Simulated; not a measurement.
# C3H10NV: a spread of methods and bases

How do the results and run time of C3H10NV respond when the settings are drawn wide?

Computed with an electronic-structure code, Gaussian basis. Level: the settings change from run to run.

## 1. The relaxed structure

The structure was relaxed beforehand with PBE0-D4 in a triple-zeta def2 set.

SMILES `[CH3][V]([CH3])([CH3])=[NH]`, 15 atoms, charge 0, spin multiplicity 1.

Atoms are counted from 1 here; the program's logs count them from 0.

Bond lengths: C1–V2 2.009 Å, C1–H6 1.099 Å, C1–H7 1.093 Å, C1–H8 1.093 Å, V2–C3 2.009 Å, V2–C4 2.009 Å, V2–N5 1.605 Å, C3–H9 1.093 Å, C3–H10 1.099 Å, C3–H11 1.093 Å, C4–H12 1.099 Å, C4–H13 1.093 Å, C4–H14 1.093 Å, N5–H15 1.010 Å. Angles: V2–C1–H6 106.5°, V2–C1–H7 111.1°, V2–C1–H8 111.1°, H6–C1–H7 109.6°, H6–C1–H8 109.6°, H7–C1–H8 108.9°, C1–V2–C3 112.5°, C1–V2–C4 112.4°, C1–V2–N5 106.3°, C3–V2–C4 112.4°, C3–V2–N5 106.3°, C4–V2–N5 106.3°, V2–C3–H9 111.3°, V2–C3–H10 106.5°, V2–C3–H11 110.9°, H9–C3–H10 109.6°, H9–C3–H11 108.9°, H10–C3–H11 109.6° and more.

## 2. r2SCAN/def2-mTZVPP

This run has coordinates scaled by 1.05, D4 dispersion.

in.yaml

```yaml
crystal:
  periodic: [false, false, false]
  atoms:
    - {symbol: C, position_ang: [-1.933676, 0.660357, 0.198743]}
    - {symbol: V, position_ang: [0.104244, 0.205216, -0.099059]}
    - {symbol: C, position_ang: [1.122682, -0.154281, 1.712700]}
    - {symbol: C, position_ang: [0.385176, -1.345645, -1.500758]}
    - {symbol: N, position_ang: [0.804432, 1.583649, -0.770950]}
    - {symbol: H, position_ang: [-2.416219, -0.281186, 0.658306]}
    - {symbol: H, position_ang: [-2.057899, 1.546139, 0.917496]}
    - {symbol: H, position_ang: [-2.450376, 0.911739, -0.794450]}
    - {symbol: H, position_ang: [1.024000, 0.735430, 2.430242]}
    - {symbol: H, position_ang: [0.634893, -1.087520, 2.183520]}
    - {symbol: H, position_ang: [2.236077, -0.357303, 1.522444]}
    - {symbol: H, position_ang: [-0.085208, -2.292975, -1.040469]}
    - {symbol: H, position_ang: [1.500225, -1.527586, -1.700606]}
    - {symbol: H, position_ang: [-0.135785, -1.101145, -2.493565]}
    - {symbol: H, position_ang: [1.244648, 2.451667, -1.192723]}
basis:
  gaussian: {orbitals: def2-mTZVPP}
hamiltonian: {xc: {name: r2SCAN}, dispersion: d4}
output: {forces: true}
```

Started as:

```bash
> dft run in.yaml --threads 4 --pin off --events-out ev --progress --plain --max-ram 11315MiB
```

Log (excerpt; [...] marks lines left out):

```text
Functional definition: r2SCAN
  name "r2SCAN"
  cite "Furness, Kaplan, Ning, Perdew & Sun, J. Phys. Chem. Lett. 11, 8208 (2020) doi:10.1021/acs.jpclett.0c02405"
  cite "Furness, Kaplan, Ning, Perdew & Sun, J. Phys. Chem. Lett. 11, 9248 (2020) doi:10.1021/acs.jpclett.0c03077"
  parent r2scan
[...]
1644 factors; their error is unknown
[...]
mean field -30448.85977830 eV, -1118.9749578741 hartree, gradient 2.0e-5 eV, S^2 0.000000; 0 other end points of the search recorded, 0 dependent functions left out
[...]
reference -30448.85978931 eV, -1118.9749582788 hartree; 29, 29 occupied and 135, 135 virtual orbitals, 1644 factors
Total energy: -30448.93524578 eV, -1118.9777312529 hartree
Atom 0 at    -1.933676     0.660357     0.198743 Å, force    -0.392340     0.042903     0.074359 eV/Å
Atom 1 at     0.104244     0.205216    -0.099059 Å, force     0.630794     1.243007    -0.605666 eV/Å
Atom 2 at     1.122682    -0.154281     1.712700 Å, force     0.170037    -0.109803     0.347103 eV/Å
Atom 3 at     0.385176    -1.345645    -1.500758 Å, force     0.027963    -0.322624    -0.238329 eV/Å
Atom 4 at     0.804432     1.583649    -0.770950 Å, force    -0.252992    -0.496023     0.243915 eV/Å
Atom 5 at    -2.416219    -0.281186     0.658306 Å, force     0.621182     1.234167    -0.599962 eV/Å
Atom 6 at    -2.057899     1.546139     0.917496 Å, force     0.175372    -1.193486    -0.966115 eV/Å
Atom 7 at    -2.450376     0.911739    -0.794450 Å, force     0.702734    -0.341044     1.333895 eV/Å
Atom 8 at     1.024000     0.735430     2.430242 Å, force     0.126744    -1.195943    -0.972502 eV/Å
Atom 9 at     0.634893    -1.087520     2.183520 Å, force     0.643317     1.219266    -0.607033 eV/Å
Atom 10 at     2.236077    -0.357303     1.522444 Å, force    -1.499876     0.273133     0.248626 eV/Å
Atom 11 at    -0.085208    -2.292975    -1.040469 Å, force     0.616876     1.231919    -0.609085 eV/Å
Atom 12 at     1.500225    -1.527586    -1.700606 Å, force    -1.500732     0.250108     0.275820 eV/Å
Atom 13 at    -0.135785    -1.101145    -2.493565 Å, force     0.697903    -0.323153     1.340150 eV/Å
Atom 14 at     1.244648     2.451667    -1.192723 Å, force    -0.766980    -1.512430     0.734825 eV/Å
Dipole moment:     0.002894     0.005655    -0.002826 e Å
```

It took 5.5 s on 4 threads of Arm Neoverse V1, shared host; peak memory 0.26 GiB.

Largest force 1.848 eV/Å, dipole 0.03 D.

## 3. PBE0/cc-pVDZ

Options: atoms shaken by 0.15 Å, the search for lower states set to off.

in.yaml

```yaml
crystal:
  periodic: [false, false, false]
  atoms:
    - {symbol: C, position_ang: [-2.031856, 0.791471, 0.351538]}
    - {symbol: V, position_ang: [0.224622, 0.303403, -0.128126]}
    - {symbol: C, position_ang: [1.006361, -0.339461, 1.257488]}
    - {symbol: C, position_ang: [0.332198, -1.227534, -1.336813]}
    - {symbol: N, position_ang: [0.574490, 1.608445, -0.651694]}
    - {symbol: H, position_ang: [-2.246140, -0.075403, 0.859370]}
    - {symbol: H, position_ang: [-1.859755, 1.449088, 0.690944]}
    - {symbol: H, position_ang: [-2.491142, 0.851128, -0.674100]}
    - {symbol: H, position_ang: [0.969695, 0.719610, 2.314617]}
    - {symbol: H, position_ang: [0.484698, -1.227310, 2.131052]}
    - {symbol: H, position_ang: [2.114204, -0.188758, 1.730611]}
    - {symbol: H, position_ang: [-0.080556, -2.060700, -1.167929]}
    - {symbol: H, position_ang: [1.363365, -1.712732, -1.645914]}
    - {symbol: H, position_ang: [-0.185655, -1.085766, -2.348369]}
    - {symbol: H, position_ang: [1.344688, 2.576646, -1.179571]}
basis:
  gaussian: {orbitals: cc-pVDZ}
hamiltonian: {xc: {name: PBE0}}
scf: {lower_state_search: off}
```

Same command.

Log (excerpt; [...] marks lines left out):

```text
Functional definition: PBE0
  name "PBE0"
  cite "Adamo & Barone, J. Chem. Phys. 110, 6158 (1999) doi:10.1063/1.478522"
  cite "Perdew, Burke & Ernzerhof, Phys. Rev. Lett. 77, 3865 (1996) doi:10.1103/PhysRevLett.77.3865"
  parent pbe
[...]
1923 factors; their error is unknown
[...]
mean field -30428.04235396 eV, -1118.2099316401 hartree, gradient 4.4e-6 eV, S^2 0.000000; 0 other end points of the search recorded, 0 dependent functions left out
reference -30428.04240870 eV, -1118.2099336520 hartree; 29, 29 occupied and 120, 120 virtual orbitals, 1923 factors
Total energy: -30428.04240870 eV, -1118.2099336520 hartree
Checks for a lower state left out: stability, starts, cluster_reference, orbital_swaps, neighbouring_geometries, increment
```

Run time: 2.1 s. Hardware: 4 threads of Arm Neoverse V1, shared host; peak memory 0.35 GiB.

## 4. SVWN5/def2-SVPD

Options: unrestricted orbitals, atoms shaken by 0.15 Å.

in.yaml

```yaml
crystal:
  periodic: [false, false, false]
  atoms:
    - {symbol: C, position_ang: [-1.945325, 0.648635, 0.438624]}
    - {symbol: V, position_ang: [0.031083, 0.155655, -0.285552]}
    - {symbol: C, position_ang: [1.070070, -0.265140, 1.792145]}
    - {symbol: C, position_ang: [0.579097, -1.157304, -1.490970]}
    - {symbol: N, position_ang: [1.015150, 1.411653, -0.715318]}
    - {symbol: H, position_ang: [-2.146874, -0.307076, 0.654085]}
    - {symbol: H, position_ang: [-1.959267, 1.359103, 0.759711]}
    - {symbol: H, position_ang: [-2.225814, 1.015816, -0.864915]}
    - {symbol: H, position_ang: [1.082040, 0.681008, 2.491674]}
    - {symbol: H, position_ang: [0.598977, -1.064181, 2.004617]}
    - {symbol: H, position_ang: [2.178765, -0.545328, 1.479138]}
    - {symbol: H, position_ang: [-0.015685, -2.222170, -0.666901]}
    - {symbol: H, position_ang: [1.505674, -1.441678, -1.485172]}
    - {symbol: H, position_ang: [-0.466754, -1.200553, -2.298313]}
    - {symbol: H, position_ang: [1.258819, 2.275935, -1.212015]}
basis:
  gaussian: {orbitals: def2-SVPD}
magnetization: {spin_polarized: true, initial_magnetization: 0}
hamiltonian: {xc: {name: SVWN5}}
output: {forces: true}
```

Launched as before.

Log (excerpt; [...] marks lines left out):

```text
Functional definition: SVWN5
  name "SVWN5"
  cite "Dirac, Proc. Camb. Phil. Soc. 26, 376 (1930) doi:10.1017/S0305004100016108"
  cite "Slater, Phys. Rev. 81, 385 (1951) doi:10.1103/PhysRev.81.385"
  cite "Vosko, Wilk & Nusair, Can. J. Phys. 58, 1200 (1980) doi:10.1139/p80-159"
[...]
1723 factors; their error is unknown
[...]
mean field -30335.27994570 eV, -1114.8009760133 hartree, gradient 1.8e-5 eV, S^2 0.000000; 1 other end points of the search recorded, 0 dependent functions left out
[...]
reference -30335.28002065 eV, -1114.8009787676 hartree; 29, 29 occupied and 165, 165 virtual orbitals, 1723 factors
Total energy: -30335.28002065 eV, -1114.8009787676 hartree
Atom 0 at    -1.945325     0.648635     0.438624 Å, force     3.282615   -21.615105   -18.966109 eV/Å
Atom 1 at     0.031083     0.155655    -0.285552 Å, force     1.509596     2.450736     4.113718 eV/Å
[...]
Atom 5 at    -2.146874    -0.307076     0.654085 Å, force    -1.650787    -3.793412     1.329514 eV/Å
Atom 6 at    -1.959267     1.359103     0.759711 Å, force    -0.883403    26.342188    13.313657 eV/Å
Atom 7 at    -2.225814     1.015816    -0.864915 Å, force     0.503925    -1.484969     3.274931 eV/Å
Atom 8 at     1.082040     0.681008     2.491674 Å, force    -0.299227    -1.752699    -1.193680 eV/Å
Atom 9 at     0.598977    -1.064181     2.004617 Å, force    -4.046523    -6.437651     2.511056 eV/Å
Atom 10 at     2.178765    -0.545328     1.479138 Å, force    -1.809651     0.619477     0.467617 eV/Å
Atom 11 at    -0.015685    -2.222170    -0.666901 Å, force     1.420845     2.733118    -1.564269 eV/Å
Atom 12 at     1.505674    -1.441678    -1.485172 Å, force     6.382001    -2.012023    -1.383524 eV/Å
Atom 13 at    -0.466754    -1.200553    -2.298313 Å, force     3.564997    -0.006082     1.416421 eV/Å
Atom 14 at     1.258819     2.275935    -1.212015 Å, force     0.357155     0.057575     0.132179 eV/Å
Dipole moment:    -0.032040    -0.132737    -0.327769 e Å
```

Run time: 4 s. Hardware: 4 threads of Arm Neoverse V1, shared host; peak memory 0.31 GiB.

Largest force 29.529 eV/Å, dipole 1.71 D, ⟨S²⟩ 0.000.

## 5. revPBE0/def2-TZVP

Set apart from the defaults: atoms shaken by 0.08 Å, D3(BJ) with three-body dispersion.

in.yaml

```yaml
crystal:
  periodic: [false, false, false]
  atoms:
    - {symbol: C, position_ang: [-1.847867, 0.719898, 0.149112]}
    - {symbol: V, position_ang: [0.161791, 0.189636, 0.011654]}
    - {symbol: C, position_ang: [1.005679, -0.128282, 1.527256]}
    - {symbol: C, position_ang: [0.381165, -1.251426, -1.593440]}
    - {symbol: N, position_ang: [0.773856, 1.467064, -0.661492]}
    - {symbol: H, position_ang: [-2.148368, -0.308954, 0.718989]}
    - {symbol: H, position_ang: [-1.978022, 1.342912, 0.856505]}
    - {symbol: H, position_ang: [-2.260440, 0.947353, -0.849765]}
    - {symbol: H, position_ang: [1.104093, 0.687077, 2.376357]}
    - {symbol: H, position_ang: [0.516990, -1.120014, 2.125000]}
    - {symbol: H, position_ang: [2.170107, -0.418990, 1.367841]}
    - {symbol: H, position_ang: [0.045933, -2.255294, -0.957431]}
    - {symbol: H, position_ang: [1.477235, -1.510818, -1.699822]}
    - {symbol: H, position_ang: [-0.103843, -0.951851, -2.359909]}
    - {symbol: H, position_ang: [1.119837, 2.368085, -1.194990]}
basis:
  gaussian: {orbitals: def2-TZVP}
hamiltonian: {xc: {name: revPBE0}, dispersion: d3bjatm}
```

Same command.

Log (excerpt; [...] marks lines left out):

```text
Functional definition: revPBE0
  name "revPBE0"
  cite "Zhang & Yang, Phys. Rev. Lett. 80, 890 (1998) doi:10.1103/PhysRevLett.80.890"
  cite "Adamo & Barone, J. Chem. Phys. 110, 6158 (1999) doi:10.1063/1.478522"
  cite "Perdew, Burke & Ernzerhof, Phys. Rev. Lett. 77, 3865 (1996) doi:10.1103/PhysRevLett.77.3865"
[...]
1642 factors; their error is unknown
[...]
mean field -30444.27440667 eV, -1118.8064485747 hartree, gradient 3.2e-5 eV, S^2 0.000000; 0 other end points of the search recorded, 0 dependent functions left out
reference -30444.27445323 eV, -1118.8064502859 hartree; 29, 29 occupied and 200, 200 virtual orbitals, 1642 factors
Total energy: -30444.96537005 eV, -1118.8318410105 hartree
```

It took 4 s on 4 threads of Arm Neoverse V1, shared host; peak memory 0.5 GiB.

## 6. RPBE/def2-TZVPP

Set apart from the defaults: atoms shaken by 0.15 Å.

in.yaml

```yaml
crystal:
  periodic: [false, false, false]
  atoms:
    - {symbol: C, position_ang: [-1.856026, 0.807031, -0.188900]}
    - {symbol: V, position_ang: [0.247710, 0.189540, -0.124203]}
    - {symbol: C, position_ang: [0.816060, -0.106771, 1.556032]}
    - {symbol: C, position_ang: [0.399976, -1.222407, -1.457190]}
    - {symbol: N, position_ang: [0.604296, 1.475568, -0.885101]}
    - {symbol: H, position_ang: [-2.158707, -0.318788, 0.720998]}
    - {symbol: H, position_ang: [-2.156659, 1.176795, 0.687552]}
    - {symbol: H, position_ang: [-2.192237, 1.108741, -0.761005]}
    - {symbol: H, position_ang: [0.909543, 0.996498, 2.384292]}
    - {symbol: H, position_ang: [0.378945, -1.113139, 2.061531]}
    - {symbol: H, position_ang: [2.172565, -0.404207, 1.456238]}
    - {symbol: H, position_ang: [0.145373, -1.832126, -0.686383]}
    - {symbol: H, position_ang: [1.351726, -1.540158, -1.561470]}
    - {symbol: H, position_ang: [-0.310711, -0.925216, -2.548693]}
    - {symbol: H, position_ang: [1.178903, 2.084973, -1.427865]}
basis:
  gaussian: {orbitals: def2-TZVPP}
hamiltonian: {xc: {name: RPBE}}
```

Same command.

Log:

```text
Functional definition: RPBE
  name "RPBE"
  cite "Hammer, Hansen & Nørskov, Phys. Rev. B 59, 7413 (1999) doi:10.1103/PhysRevB.59.7413"
  cite "Perdew, Burke & Ernzerhof, Phys. Rev. Lett. 77, 3865 (1996) doi:10.1103/PhysRevLett.77.3865"
  parameter kappa = 0.804
  parameter beta = 0.06672455060314922
  exchange = rpbe_x(kappa = kappa, mu = beta*pi^2/3)
  correlation = pbe_c(beta = beta)
1725 factors; their error is unknown
mean field evaluation 1: about -30404.3925 eV, gradient 1.3e2 eV
mean field evaluation 2: about -30157.5468 eV, gradient 3.9e2 eV
mean field evaluation 4: about -30384.3832 eV, gradient 2.1e2 eV
mean field evaluation 8: about -30441.1035 eV, gradient 5.3e-1 eV
mean field -30441.10389184 eV, -1118.6899343037 hartree, gradient 1.5e-5 eV, S^2 0.000000; 0 other end points of the search recorded, 0 dependent functions left out
reference -30441.10394396 eV, -1118.6899362193 hartree; 29, 29 occupied and 299, 299 virtual orbitals, 1725 factors
Total energy: -30441.10394396 eV, -1118.6899362193 hartree
```

Run time: 4.9 s. Hardware: 4 threads of Arm Neoverse V1, shared host; peak memory 0.53 GiB.

## 7. All runs side by side

```tsv
level	charge	multiplicity	geometry	functions	energy (eV)	time
r2SCAN/def2-mTZVPP	0	1	scaled	164	-30448.935	5.5 s
PBE0/cc-pVDZ	0	1	shaken	149	-30428.042	2.1 s
SVWN5/def2-SVPD	0	1	shaken	194	-30335.280	4 s
revPBE0/def2-TZVP	0	1	shaken	229	-30444.965	4 s
RPBE/def2-TZVPP	0	1	shaken	328	-30441.104	4.9 s
```

## 8. Results

| quantity | value |
| --- | --- |
| runs | 5 |
| quickest | PBE0/cc-pVDZ, 2.1 s |
| slowest | r2SCAN/def2-mTZVPP, 5.5 s |

The runs differ in state or geometry as well as level, so their energies can't be set against each other. Run time spans a factor of 3, from PBE0/cc-pVDZ to r2SCAN/def2-mTZVPP. The jobs differ in tasks and options as well as level.
